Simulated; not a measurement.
# C2H4BCl: a spread of methods and bases

How do the results and run time of C2H4BCl respond when the settings are drawn wide?

Method: the settings change from run to run; program: unnamed code, Gaussian basis.

### Step 1. The relaxed structure

An earlier PBE0-D4 in a triple-zeta def2 set relaxation fixed the geometry.

SMILES `ClB1CC1`, 8 atoms, charge 0, spin multiplicity 1.

Atoms are counted from 1 here; the program's logs count them from 0.

Bond lengths: Cl1–B2 1.717 Å, B2–C3 1.513 Å, B2–C4 1.513 Å, C3–C4 1.562 Å, C3–H5 1.086 Å, C3–H6 1.086 Å, C4–H7 1.086 Å, C4–H8 1.086 Å. Angles: Cl1–B2–C3 148.9°, Cl1–B2–C4 148.9°, C3–B2–C4 62.1°, B2–C3–C4 58.9°, B2–C3–H5 120.4°, B2–C3–H6 120.4°, C4–C3–H5 117.0°, C4–C3–H6 117.0°, H5–C3–H6 112.7°, B2–C4–C3 58.9°, B2–C4–H7 120.4°, B2–C4–H8 120.4°, C3–C4–H7 117.0°, C3–C4–H8 117.0°, H7–C4–H8 112.7°.

### Step 2. revPBE0/cc-pVTZ-DK

Set apart from the defaults: multiplicity 3, a point charge of 2.00 e beside it, D4 dispersion.

Input file in.yaml:

```yaml
crystal:
  periodic: [false, false, false]
  atoms:
    - {symbol: Cl, position_ang: [-2.492963, 0.742748, -0.419685]}
    - {symbol: B, position_ang: [-0.868601, 0.256381, -0.151999]}
    - {symbol: C, position_ang: [0.564674, 0.635234, 0.151611]}
    - {symbol: C, position_ang: [0.151335, -0.856990, -0.051372]}
    - {symbol: H, position_ang: [1.189731, 1.082855, -0.616086]}
    - {symbol: H, position_ang: [0.853673, 0.935026, 1.155114]}
    - {symbol: H, position_ang: [0.515255, -1.352287, -0.947284]}
    - {symbol: H, position_ang: [0.179096, -1.500065, 0.823901]}
basis:
  gaussian: {orbitals: cc-pVTZ-DK, point_charges: [{charge: 2.00, position_ang: [3.991, 0.746, 0.792]}]}
magnetization: {spin_polarized: true, initial_magnetization: 2}
hamiltonian: {xc: {name: revPBE0}, dispersion: d4}
output: {forces: true}
```

Launch:

```sh
> dft run in.yaml --threads 2 --pin off --events-out ev --progress --plain --max-ram 4352MiB
```

Output, shortened:

```text
Functional definition: revPBE0
  name "revPBE0"
  cite "Zhang & Yang, Phys. Rev. Lett. 80, 890 (1998) doi:10.1103/PhysRevLett.80.890"
  cite "Adamo & Barone, J. Chem. Phys. 110, 6158 (1999) doi:10.1063/1.478522"
  cite "Perdew, Burke & Ernzerhof, Phys. Rev. Lett. 77, 3865 (1996) doi:10.1103/PhysRevLett.77.3865"
[...]
1107 factors; their error is unknown
[...]
mean field -15372.87596864 eV, -564.9427717380 hartree, gradient 2.4e-5 eV, S^2 2.007869; 0 other end points of the search recorded, 0 dependent functions left out
[...]
reference -15372.87600471 eV, -564.9427730636 hartree; 20, 18 occupied and 160, 162 virtual orbitals, 1107 factors
Total energy: -15373.20704075 eV, -564.9549384134 hartree
Relativity: scalar
Atom 0 at    -2.492963     0.742748    -0.419685 Å, force     0.572781    -0.254437     0.084521 eV/Å
Atom 1 at    -0.868601     0.256381    -0.151999 Å, force    -4.052324     1.965418    -0.600363 eV/Å
Atom 2 at     0.564674     0.635234     0.151611 Å, force     1.735900    -2.397147     0.154982 eV/Å
Atom 3 at     0.151335    -0.856990    -0.051372 Å, force     3.202249     0.252807     0.629973 eV/Å
Atom 4 at     1.189731     1.082855    -0.616086 Å, force     0.166660     0.390632    -0.795547 eV/Å
Atom 5 at     0.853673     0.935026     1.155114 Å, force    -0.169451     0.248823     0.826119 eV/Å
Atom 6 at     0.515255    -1.352287    -0.947284 Å, force    -0.246903    -0.052689    -0.445946 eV/Å
Atom 7 at     0.179096    -1.500065     0.823901 Å, force    -0.393976    -0.113934     0.306050 eV/Å
Dipole moment:    -0.697460    -0.231428    -0.145588 e Å
```

Wall time 7 s (2 threads of Arm Neoverse V1, shared host).

Largest force 4.544 eV/Å, dipole 3.60 D, ⟨S²⟩ 2.008.

### Step 3. rPW86-PBE/6-31G*

Set apart from the defaults: atoms shaken by 0.15 Å, a point charge of 1.00 e beside it, D3(BJ) dispersion, high accuracy, the search for lower states set to light.

Input file in.yaml:

```yaml
crystal:
  periodic: [false, false, false]
  atoms:
    - {symbol: Cl, position_ang: [-2.569439, 0.921064, -0.111279]}
    - {symbol: B, position_ang: [-0.887264, 0.201186, -0.088543]}
    - {symbol: C, position_ang: [0.783883, 0.443317, 0.295556]}
    - {symbol: C, position_ang: [0.338766, -0.766598, 0.141978]}
    - {symbol: H, position_ang: [1.362680, 1.292702, -0.698396]}
    - {symbol: H, position_ang: [0.993370, 1.299611, 1.020643]}
    - {symbol: H, position_ang: [0.584676, -1.054073, -1.275728]}
    - {symbol: H, position_ang: [0.297396, -1.292963, 0.971881]}
basis:
  gaussian: {orbitals: "6-31G*", point_charges: [{charge: 1.00, position_ang: [4.416, 0.898, -0.628]}]}
hamiltonian: {xc: {name: rPW86-PBE}, dispersion: d3bj}
accuracy: high
scf: {lower_state_search: light}
output: {forces: true}
```

Same command.

Output, shortened:

```text
Functional definition: rPW86-PBE
  name "rPW86-PBE"
  cite "Murray, Lee & Langreth, J. Chem. Theory Comput. 5, 2754 (2009) doi:10.1021/ct900365q"
  cite "Perdew, Burke & Ernzerhof, Phys. Rev. Lett. 77, 3865 (1996) doi:10.1103/PhysRevLett.77.3865"
  parent pbe
[...]
1629 factors; integrals over basis functions are off by at most 3.9e-9 eV
[...]
mean field -15349.14289067 eV, -564.0705972096 hartree, gradient 2.8e-8 eV, S^2 0.000000; 0 other end points of the search recorded, 0 dependent functions left out
[...]
reference -15349.14290093 eV, -564.0705975863 hartree; 19, 19 occupied and 53, 53 virtual orbitals, 1629 factors
Total energy: -15349.30535836 eV, -564.0765677868 hartree
Atom 0 at    -2.569439     0.921064    -0.111279 Å, force     2.251770    -1.055479    -0.132996 eV/Å
Atom 1 at    -0.887264     0.201186    -0.088543 Å, force     1.367273     0.833296     1.089629 eV/Å
Atom 2 at     0.783883     0.443317     0.295556 Å, force     2.741165    15.792306    -2.166081 eV/Å
Atom 3 at     0.338766    -0.766598     0.141978 Å, force    -4.397145    -5.439930    -8.484593 eV/Å
Atom 4 at     1.362680     1.292702    -0.698396 Å, force    -1.160555    -2.691731     1.696395 eV/Å
Atom 5 at     0.993370     1.299611     1.020643 Å, force    -0.446319    -2.318527     0.532573 eV/Å
Atom 6 at     0.584676    -1.054073    -1.275728 Å, force    -0.435827    -0.614386     3.941627 eV/Å
Atom 7 at     0.297396    -1.292963     0.971881 Å, force     0.271095    -4.494134     3.495980 eV/Å
Dipole moment:    -0.225869    -0.132370     0.094895 e Å
```

It took 8 s on 2 threads of Arm Neoverse V1, shared host.

Largest force 16.174 eV/Å, dipole 1.34 D.

### Step 4. revPBE0/def2-TZVP

Set apart from the defaults: D4 dispersion.

Input file in.yaml:

```yaml
crystal:
  periodic: [false, false, false]
  atoms:
    - {symbol: Cl, position_ang: [-2.492963, 0.742748, -0.419685]}
    - {symbol: B, position_ang: [-0.868601, 0.256381, -0.151999]}
    - {symbol: C, position_ang: [0.564674, 0.635234, 0.151611]}
    - {symbol: C, position_ang: [0.151335, -0.856990, -0.051372]}
    - {symbol: H, position_ang: [1.189731, 1.082855, -0.616086]}
    - {symbol: H, position_ang: [0.853673, 0.935026, 1.155114]}
    - {symbol: H, position_ang: [0.515255, -1.352287, -0.947284]}
    - {symbol: H, position_ang: [0.179096, -1.500065, 0.823901]}
basis:
  gaussian: {orbitals: def2-TZVP}
hamiltonian: {xc: {name: revPBE0}, dispersion: d4}
output: {forces: true}
```

The command is unchanged.

Output, shortened:

```text
Functional definition: revPBE0
  name "revPBE0"
  cite "Zhang & Yang, Phys. Rev. Lett. 80, 890 (1998) doi:10.1103/PhysRevLett.80.890"
  cite "Adamo & Barone, J. Chem. Phys. 110, 6158 (1999) doi:10.1063/1.478522"
  cite "Perdew, Burke & Ernzerhof, Phys. Rev. Lett. 77, 3865 (1996) doi:10.1103/PhysRevLett.77.3865"
[...]
973 factors; their error is unknown
[...]
mean field -15336.22954596 eV, -563.5960405443 hartree, gradient 1.2e-5 eV, S^2 0.000000; 0 other end points of the search recorded, 0 dependent functions left out
[...]
reference -15336.22958054 eV, -563.5960418150 hartree; 19, 19 occupied and 135, 135 virtual orbitals, 973 factors
Total energy: -15336.56061657 eV, -563.6082071648 hartree
Atom 0 at    -2.492963     0.742748    -0.419685 Å, force    -0.086273     0.025814    -0.014205 eV/Å
Atom 1 at    -0.868601     0.256381    -0.151999 Å, force    -0.055183     0.016541    -0.009143 eV/Å
Atom 2 at     0.564674     0.635234     0.151611 Å, force     0.092016     0.107339     0.026362 eV/Å
Atom 3 at     0.151335    -0.856990    -0.051372 Å, force     0.022916    -0.141778    -0.007400 eV/Å
Atom 4 at     1.189731     1.082855    -0.616086 Å, force     0.010941     0.005998    -0.010501 eV/Å
Atom 5 at     0.853673     0.935026     1.155114 Å, force     0.006153     0.003925     0.014625 eV/Å
Atom 6 at     0.515255    -1.352287    -0.947284 Å, force     0.007072    -0.007856    -0.012434 eV/Å
Atom 7 at     0.179096    -1.500065     0.823901 Å, force     0.002358    -0.009982     0.012697 eV/Å
Dipole moment:     0.171921    -0.051476     0.028333 e Å
```

Wall time 2.9 s (2 threads of Arm Neoverse V1, shared host).

Largest force 0.144 eV/Å, dipole 0.87 D.

### Step 5. SPW92/ANO-RCC-VTZP

This run has atoms shaken by 0.08 Å, a point charge of 1.00 e beside it.

Input file in.yaml:

```yaml
crystal:
  periodic: [false, false, false]
  atoms:
    - {symbol: Cl, position_ang: [-2.426634, 0.670207, -0.479861]}
    - {symbol: B, position_ang: [-0.923499, 0.462732, -0.285525]}
    - {symbol: C, position_ang: [0.671745, 0.745328, 0.088383]}
    - {symbol: C, position_ang: [0.168108, -0.843976, -0.096466]}
    - {symbol: H, position_ang: [1.071448, 1.061997, -0.633833]}
    - {symbol: H, position_ang: [0.858319, 1.015520, 1.089505]}
    - {symbol: H, position_ang: [0.549145, -1.442987, -1.038427]}
    - {symbol: H, position_ang: [0.138818, -1.476169, 1.064519]}
basis:
  gaussian: {orbitals: ANO-RCC-VTZP, point_charges: [{charge: 1.00, position_ang: [5.778, 0.829, -0.930]}]}
hamiltonian: {xc: {name: SPW92}}
```

Same command.

Output:

```text
Functional definition: SPW92
  name "SPW92"
  cite "Dirac, Proc. Camb. Phil. Soc. 26, 376 (1930) doi:10.1017/S0305004100016108"
  cite "Slater, Phys. Rev. 81, 385 (1951) doi:10.1103/PhysRev.81.385"
  cite "Perdew & Wang, Phys. Rev. B 45, 13244 (1992) doi:10.1103/PhysRevB.45.13244"
  exchange = slater_x
  correlation = pw_c
1251 factors; their error is unknown
mean field evaluation 1: about -15290.9096 eV, gradient 8.1e1 eV
mean field evaluation 2: about -15202.4370 eV, gradient 1.7e2 eV
mean field evaluation 4: about -15305.6944 eV, gradient 2.5e1 eV
mean field evaluation 8: about -15307.3638 eV, gradient 1.9e-1 eV
mean field evaluation 16: about -15307.3341 eV, gradient 5.2e-4 eV
mean field -15307.33407684 eV, -562.5341516403 hartree, gradient 2.4e-5 eV, S^2 0.000000; 0 other end points of the search recorded, 0 dependent functions left out
reference -15307.33413922 eV, -562.5341539326 hartree; 19, 19 occupied and 161, 161 virtual orbitals, 1251 factors
Total energy: -15307.33413922 eV, -562.5341539326 hartree
Relativity: scalar
```

It took 3 s on 2 threads of Arm Neoverse V1, shared host.

### Step 6. B2GP-PLYP/ANO-RCC-VTZP

This run has unrestricted orbitals.

Input file in.yaml:

```yaml
crystal:
  periodic: [false, false, false]
  atoms:
    - {symbol: Cl, position_ang: [-2.492963, 0.742748, -0.419685]}
    - {symbol: B, position_ang: [-0.868601, 0.256381, -0.151999]}
    - {symbol: C, position_ang: [0.564674, 0.635234, 0.151611]}
    - {symbol: C, position_ang: [0.151335, -0.856990, -0.051372]}
    - {symbol: H, position_ang: [1.189731, 1.082855, -0.616086]}
    - {symbol: H, position_ang: [0.853673, 0.935026, 1.155114]}
    - {symbol: H, position_ang: [0.515255, -1.352287, -0.947284]}
    - {symbol: H, position_ang: [0.179096, -1.500065, 0.823901]}
basis:
  gaussian: {orbitals: ANO-RCC-VTZP}
magnetization: {spin_polarized: true, initial_magnetization: 0}
hamiltonian: {xc: {name: B2GP-PLYP}}
```

Launched as before.

Output, shortened:

```text
Functional definition: B2GP-PLYP
  name "B2GP-PLYP"
  cite "Karton, Tarnopolsky, Lamère, Schatz & Martin, J. Phys. Chem. A 112, 12868 (2008) doi:10.1021/jp801805p"
  cite "Becke, Phys. Rev. A 38, 3098 (1988) doi:10.1103/PhysRevA.38.3098"
  cite "Lee, Yang & Parr, Phys. Rev. B 37, 785 (1988) doi:10.1103/PhysRevB.37.785"
[...]
1057 factors; integrals over basis functions are off by at most 1.2e-3 eV
[...]
mean field -15364.06297678 eV, -564.6189002608 hartree, gradient 9.3e-6 eV, S^2 0.000000; 0 other end points of the search recorded, 0 dependent functions left out
8 core orbitals not correlated: weight in the atoms' cores, before any rotation towards them, 1.000 or more for the frozen orbitals, at most 0.000 for the correlated occupied ones
reference -15364.06311107 eV, -564.6189051959 hartree; 11, 11 occupied and 161, 161 virtual orbitals, 1057 factors
second order -19.48194356 eV of doubles, -0.00000000 eV of singles
Total energy: -15371.07661075 eV, -564.8766465553 hartree
Relativity: scalar
```

Run time: 13 s. Hardware: 2 threads of Arm Neoverse V1, shared host.

⟨S²⟩ 0.000.

[end of part 1 of 2]
